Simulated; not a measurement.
# CdTe: response to strain

Aim: deform CdTe (equal xy, yz and zx engineering shear strains of +2 %) and compute stress, forces and field gradients with LAPW, PAW and all-electron datasets made for the crystal.

Method: DFT PBE, scalar-relativistic.

## 1. The structure to begin with

Symmetry: Cmcm, No. 63, orthorhombic system. The conventional cell has a = 6.131 Å, b = 6.189 Å, c = 6.091 Å, α = 90.00°, β = 90.00°, γ = 90.00°. Cd (site symmetry m2m) is surrounded by 6 Te at 3.03 to 3.16 Å. Te (site symmetry m2m) is surrounded by 6 Cd at 3.03 to 3.16 Å.

As a file:

```cif
data_structure
_symmetry_space_group_name_H-M 'P 1'
_symmetry_Int_Tables_number 1
_cell_length_a 4.3558
_cell_length_b 4.3558
_cell_length_c 6.0907
_cell_angle_alpha 90.000
_cell_angle_beta 90.000
_cell_angle_gamma 90.545
_cell_volume 115.55
loop_
_atom_site_label
_atom_site_type_symbol
_atom_site_fract_x
_atom_site_fract_y
_atom_site_fract_z
_atom_site_occupancy
Cd1 Cd 0.27703 0.72297 0.75000 1
Cd2 Cd 0.72297 0.27703 0.25000 1
Te1 Te 0.76614 0.23386 0.75000 1
Te2 Te 0.23386 0.76614 0.25000 1
```

Atoms are numbered in the order of the input: Cd1, Cd2, Te3, Te4.

## 2. After the deformation

Space group Cmcm before, P-1 after.

## 3. All-electron LAPW

Input file input.yaml:

```yaml
crystal:
  lattice:
    - [3.03434491, -3.06395609, -0.00029318]
    - [3.09623709, 3.12526191, 0.061599]
    - [0.06090652, 0.06090652, 6.090652]
  atoms:
    - { symbol: Cd, position: [0.27703, 0.72297, 0.75] }
    - { symbol: Cd, position: [0.72297, 0.27703, 0.25] }
    - { symbol: Te, position: [0.766137, 0.233863, 0.75] }
    - { symbol: Te, position: [0.233863, 0.766137, 0.25] }
kpoints:
  mp_grid: { grid: [9, 9, 6] }
  band_path:
    path:
      - [0.0, 0.0, 0.0]
      - [0.5, 0.0, 0.0]
      - [0.0, 0.0, -0.5]
      - [0.0, 0.0, 0.0]
      - [0.0, 0.5, 0.0]
      - [-0.5, 0.5, 0.5]
      - [0.0, 0.0, 0.0]
      - [0.0, 0.5, 0.5]
      - [-0.5, 0.5, 0.0]
    npoints: 5
scf:
  occupations: { method: fermi_dirac, width: 0.05 }
hamiltonian:
  xc: pbe
  pseudopotentials: { kind: all_electron, lapw: { basis_error: 0.001 } }
output:
  forces: true
  stress: true
  eigenvalues: true
```

Started as:

```sh
$ dft run input.yaml --threads 1 --pin off --max-ram 4096MiB --backend cpu --events-out ev --progress --plain --runs-dir out
```

What it wrote, shortened:

```text
LAPW: plane waves up to 7.399 Å⁻¹, error target 1.0e-3 eV per atom; small_component_spin mean_spin; Cd in spheres of 1.533 Å, 20 of its electrons in bands, Dirac shells []; Te in spheres of 1.494 Å, 24 of its electrons in bands, Dirac shells []
[...]
Pseudopotentials: kind: all_electron
Pseudopotential: Cd, LAPW, valence charge 20, Koelling and Harmon's equation, gaussian nucleus
Pseudopotential: Te, LAPW, valence charge 24, Koelling and Harmon's equation, gaussian nucleus
Functional definition: PBE
[...]
Crystal: 4 atoms, lattice volume = 115.516 Å³
Basis set: ecut = 208.59955350635067 eV, 789 PW (Γ), exchange–correlation at level 2
Bands: 53, of which v1, the nominal top of the filled ones, is band 44 counted from 1 (43 counted from 0)
Symmetry: 2 space group operations
Space group: P-1 (ITA 2), of the structure as read, at distance tolerance 4.9e-5 Å
k-points: 244 of 486
[...]
SCF iter   1: F=—  HF=-674241.266285 eV  |F-HF|=—  |Δ(HF+E_count)|=         —  Δρ=2.10e-2  dr2=1.21e0  ethr=1.38e-3  ⟨swp⟩=2.0  Hψ=81760  notcnv=0
[...]
SCF iter   8: F=-674240.739494 eV  HF=-674240.739494 eV  |F-HF|=6.98e-9  |Δ(HF+E_count)|=   1.01e-7  Δρ=3.00e-6  dr2=1.99e-8  ethr=1.80e-10  ⟨swp⟩=3.0  Hψ=39145  notcnv=0
[...]
NSCF: frozen V_eff on 41 k-points
SCF converged after 8 iterations
Free energy (F): -674240.739494 eV
[...]
E sigma→0 (E₀):  -674240.731195 eV
Entropy (-TS):   -0.016598 eV (-4.150 meV/atom)
Fermi energy:    11.408541 eV
[...]
--- Forces (eV/Å), atoms counted from 1 ---
  atom   1  Cd     0.00312538     0.04047717    -0.00099746
  atom   2  Cd    -0.00312538    -0.04047717     0.00099746
  atom   3  Te    -0.00392227     0.03587048     0.00709449
  atom   4  Te     0.00392227    -0.03587048    -0.00709449
[...]
--- Stress (GPa, compression-positive) ---
       -0.339675      -0.286625      -0.304321
       -0.286625      -0.398179      -0.314947
       -0.304321      -0.314947       0.005806
  P = ⅓ Tr σ = -0.2440 GPa (-2.440 kbar)
--- Band table (eV; the first three rows and the last of 244) ---
[...]
```

It took 2.4 min on 1 thread of Intel Xeon 6975P-C (Granite Rapids), shared host; peak memory 1.8 GiB.

Result: pressure -0.24 GPa; no gap; largest force 0.041 eV/Å.

## 4. PAW on the default files

Input file input.yaml:

```yaml
crystal:
  lattice:
    - [3.03434491, -3.06395609, -0.00029318]
    - [3.09623709, 3.12526191, 0.061599]
    - [0.06090652, 0.06090652, 6.090652]
  atoms:
    - { symbol: Cd, position: [0.27703, 0.72297, 0.75] }
    - { symbol: Cd, position: [0.72297, 0.27703, 0.25] }
    - { symbol: Te, position: [0.766137, 0.233863, 0.75] }
    - { symbol: Te, position: [0.233863, 0.766137, 0.25] }
kpoints:
  mp_grid: { grid: [9, 9, 6] }
scf:
  occupations: { method: fermi_dirac, width: 0.05 }
hamiltonian:
  xc: pbe
  pseudopotentials: { kind: paw }
output:
  forces: true
  stress: true
  eigenvalues: true
  efg: { contact_densities: true }
```

Started as:

```sh
$ dft run input.yaml --threads 1 --pin off --max-ram 4096MiB --backend cpu --events-out ev --progress --plain --runs-dir out
```

What it wrote, shortened:

```text
Cd, Te: output.efg is read without spin–orbit coupling, which moves field gradients at and beside such atoms by some per cent and up to a factor of two; PAW files take it under magnetization.noncollinear and magnetization.spin_orbit
[...]
Pseudopotentials: kind: paw
Pseudopotential: Cd, paw, valence charge 20, recommended cutoff 420 eV (normal)
Pseudopotential: Te, paw, valence charge 16, recommended cutoff 420 eV (normal)
Functional definition: PBE
[...]
Crystal: 4 atoms, lattice volume = 115.516 Å³
Basis set: ecut = 420 eV, 2271 PW (Γ), exchange–correlation on 60×60×90 points (8 copies of the dense FFT grid, shifted against one another)
Bands: 44, of which v1, the nominal top of the filled ones, is band 36 counted from 1 (35 counted from 0)
Symmetry: 2 space group operations
Space group: P-1 (ITA 2), of the structure as read, at distance tolerance 4.9e-5 Å
k-points: 244 of 486
[...]
--- Stress (GPa, compression-positive) ---
       -0.350010      -0.286764      -0.304537
       -0.286764      -0.408560      -0.315054
       -0.304537      -0.315055      -0.004560
  P = ⅓ Tr σ = -0.2544 GPa (-2.544 kbar)
--- PAW observables at the nuclei: V_zz in 10²¹ V/m², potentials from the cell's mean, atoms counted from 1 ---
  atom   1  Cd V_zz =    -0.675313   η = 0.7955   by run symmetry: allowed
            electrostatic potential = -7706.724324 V   contact ρ = 1035917.455827 e/Å³
  atom   2  Cd V_zz =    -0.675313   η = 0.7955   by run symmetry: allowed
            electrostatic potential = -7706.724324 V   contact ρ = 1035917.455827 e/Å³
  atom   3  Te V_zz =    -1.145984   η = 0.3179   by run symmetry: allowed
            electrostatic potential = -8648.890963 V   contact ρ = 1468737.427031 e/Å³
  atom   4  Te V_zz =    -1.145984   η = 0.3179   by run symmetry: allowed
            electrostatic potential = -8648.890963 V   contact ρ = 1468737.427031 e/Å³
--- Band table (eV; the first three rows and the last of 244) ---
[...]
```

Run time: 30 s. Hardware: 1 thread of Intel Xeon 6975P-C (Granite Rapids), shared host; peak memory 1 GiB.

Read from it: pressure -0.25 GPa; no gap; largest force 0.041 eV/Å; Vzz Cd1 -0.68 (η = 0.80), Te3 -1.15 (η = 0.32) (10²¹ V/m²).

## 5. All-electron PAW on datasets made for the crystal

Edit input.yaml of step 4 so:

```diff
@@ -16,3 +16,3 @@
   xc: pbe
-  pseudopotentials: { kind: paw }
+  pseudopotentials: { kind: all_electron, datasets: crystal }
 output:
```

Started as:

```sh
$ dft run input.yaml --threads 1 --pin off --max-ram 4096MiB --backend cpu --events-out ev --progress --plain --runs-dir out
```

What it wrote, shortened:

```text
[...]
Cd, Te: output.efg is read without spin–orbit coupling, which moves field gradients at and beside such atoms by some per cent and up to a factor of two; PAW files take it under magnetization.noncollinear and magnetization.spin_orbit
[...]
Pseudopotentials: kind: all_electron
Pseudopotential: Cd, paw, valence charge 12, recommended cutoff 240 eV (normal), Koelling and Harmon's equation, gaussian nucleus
Pseudopotential: Te, paw, valence charge 16, recommended cutoff 240 eV (normal), Koelling and Harmon's equation, gaussian nucleus
Functional definition: PBE
[...]
Crystal: 4 atoms, lattice volume = 115.516 Å³
Basis set: ecut = 240 eV, 993 PW (Γ), exchange–correlation on 48×48×64 points (8 copies of the dense FFT grid, shifted against one another)
Bands: 22, of which v1, the nominal top of the filled ones, is band 18 counted from 1 (17 counted from 0)
[...]
--- PAW observables at the nuclei: V_zz in 10²¹ V/m², potentials from the cell's mean, atoms counted from 1 ---
  atom   1  Cd V_zz =    -0.679843   η = 0.8041   by run symmetry: allowed
            electrostatic potential = -7706.657322 V   contact ρ = 1035897.937316 e/Å³
  atom   2  Cd V_zz =    -0.679843   η = 0.8041   by run symmetry: allowed
            electrostatic potential = -7706.657322 V   contact ρ = 1035897.937316 e/Å³
  atom   3  Te V_zz =    -1.118228   η = 0.2858   by run symmetry: allowed
            electrostatic potential = -8648.878715 V   contact ρ = 1468578.648608 e/Å³
  atom   4  Te V_zz =    -1.118228   η = 0.2858   by run symmetry: allowed
            electrostatic potential = -8648.878715 V   contact ρ = 1468578.648608 e/Å³
--- Band table (eV; the first three rows and the last of 244) ---
  k-point 0: bands = ["-0.0683", "0.7488", "3.1443", "3.1583", "3.1730", "3.1934", "3.2025", "3.2061", "3.2112", "3.3138", "3.3166", "3.9485", "7.4506", "9.2969", "9.5018", "10.1449", "10.8247", "11.0532", "11.1163", "11.6835", "15.7082"]
[...]
```

Run time: 35 s. Hardware: 1 thread of Intel Xeon 6975P-C (Granite Rapids), shared host; peak memory 1.4 GiB.

Read from it: pressure -0.25 GPa; no gap; largest force 0.041 eV/Å; Vzz Cd1 -0.68 (η = 0.80), Te3 -1.12 (η = 0.29) (10²¹ V/m²).

## 6. Stress and forces compared

Stress (GPa, compression positive):

| method | xx | yy | zz | yz | xz | xy |
| --- | --- | --- | --- | --- | --- | --- |
| LAPW | -0.34 | -0.40 | 0.01 | -0.31 | -0.30 | -0.29 |
| PAW | -0.35 | -0.41 | 0.00 | -0.32 | -0.30 | -0.29 |
| crystal datasets | -0.34 | -0.40 | 0.00 | -0.31 | -0.30 | -0.29 |

Forces (eV/Å):

| atom | LAPW x | LAPW y | LAPW z | PAW x | PAW y | PAW z | crystal datasets x | crystal datasets y | crystal datasets z |
| --- | --- | --- | --- | --- | --- | --- | --- | --- | --- |
| Cd1 | 0.003 | 0.040 | -0.001 | 0.003 | 0.040 | -0.001 | 0.003 | 0.040 | -0.001 |
| Cd2 | -0.003 | -0.040 | 0.001 | -0.003 | -0.040 | 0.001 | -0.003 | -0.040 | 0.001 |
| Te3 | -0.004 | 0.036 | 0.007 | -0.004 | 0.036 | 0.007 | -0.004 | 0.036 | 0.007 |
| Te4 | 0.004 | -0.036 | -0.007 | 0.004 | -0.036 | -0.007 | 0.004 | -0.036 | -0.007 |

```
          method  pressure (GPa)  largest force (eV/Å)  Vzz Cd1 (10²¹ V/m²)  Vzz Te3 (10²¹ V/m²)  SCF cycles, all passes
            LAPW           -0.24                 0.041                    –                    –                       8
             PAW           -0.25                 0.041                -0.68                -1.15                       6
crystal datasets           -0.25                 0.041                -0.68                -1.12                       9
```

## 7. Results

| quantity | value |
| --- | --- |
| pressure | LAPW -0.24, PAW -0.25, crystal datasets -0.25 GPa |
| largest shear or deviatoric stress (LAPW) | 0.31 GPa |

In words: The largest part of the stress beyond the pressure is 0.31 GPa in size, in the yz component; the atoms are carried along and not relaxed. No run of the undeformed cell stands beside it, so the pressure holds what the given cell had before the change. PAW: stress within 0.01 GPa of LAPW, forces within 1 meV/Å. Crystal datasets: stress within 0.01 GPa of LAPW, forces within 1 meV/Å. Spin-orbit coupling is left out, though the cell holds Te; in elements this heavy it can shift bands and gaps by tenths of an eV.
